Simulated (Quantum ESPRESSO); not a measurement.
Runs of Quantum ESPRESSO 7.5 on RuRh. The structure is hexagonal, space group P-6m2 (No. 187). The conventional cell has a = 2.709 Å, b = 2.709 Å, c = 4.298 Å, α = 90.00°, β = 90.00°, γ = 120.00°. Rh (site symmetry -6m2) has 6 Ru at 2.66 Å and 6 Rh at 2.71 Å as nearest neighbours. Around Ru (site symmetry -6m2) lie 6 Rh at 2.66 Å and 6 Ru at 2.71 Å. The cell comes from a database or a generator and needn't be the stable form of this composition.

```csv
task,level,potentials or basis,cell,k mesh,cutoff (eV),smearing,form of the LDA correlation,q mesh,mesh quality,gap on the mesh (eV),pressure (GPa),V0 of scaled cells (Å³/atom),B0 (GPa)
band structure,PBEsol,GBRV 1.5 PBEsol,as given,11 × 11 × 6,612,fermi-dirac 0.05 eV,-,-,not flagged,none,-5.8,-,-
equation of state,PBEsol,GBRV 1.5 PBEsol,as given,11 × 11 × 6,612,fermi-dirac 0.05 eV,-,-,not flagged,-,-,13.41,323
equation of state,LDA,GBRV 1.5 LDA,as given,11 × 11 × 6,612,fermi-dirac 0.05 eV,PZ81,-,not flagged,-,-,(a),(b)
phonons,LDA,JTH 2.0 LDA,relaxed,11 × 11 × 6,707,gaussian 0.136 eV,PW92,-,not flagged,none,0.0,-,-
phonons,PBEsol,GBRV 1.5 PBEsol,relaxed,11 × 11 × 6,612,cold 0.272 eV,-,-,not flagged,none,0.0,-,-
phonon dispersion,PBEsol,GBRV 1.5 PBEsol,relaxed,8 × 8 × 4,612,methfessel-paxton 0.136 eV,-,2 × 2 × 2,coarse,none,0.0,-,-
```

Alike in all rows: no spin polarisation.

Problem. Estimate the missing entries.

Solution. (a) 13.18; (b) 344.

Caveats: some runs use coarse meshes; the mesh is thin for the phonons of a metal (some runs); the cell was scaled at fixed shape and fractional positions, which overstates the stiffness of a crystal with free parameters, most of all of layers and chains (some runs).

A k mesh can miss the band edges, and the runs leave out spin-orbit coupling on Rh, Ru.

A gap of «none» marks a metal or a gap under the smearing width.

Not every run made on this cell is shown here.

Cost: 6 timed runs behind this took 30 s to 29 min of wall time each (median 6.7 min), on 1 to 2 threads or MPI ranks of Arm Neoverse V1 or Intel Xeon Platinum 8259CL (Skylake/Cascade Lake). Of these: PBEsol band structure (2 atoms), 30 s on 2 MPI ranks; PBEsol equation of state (2 atoms), 2 min on 2 MPI ranks; LDA equation of state (2 atoms), 2 min on 2 MPI ranks; PBEsol phonon run, 11 min on one thread; LDA phonon run, 20 min on one thread. The times give a sense of scale, and aren't a controlled comparison. The hosts were shared with other jobs, which can slow a run.
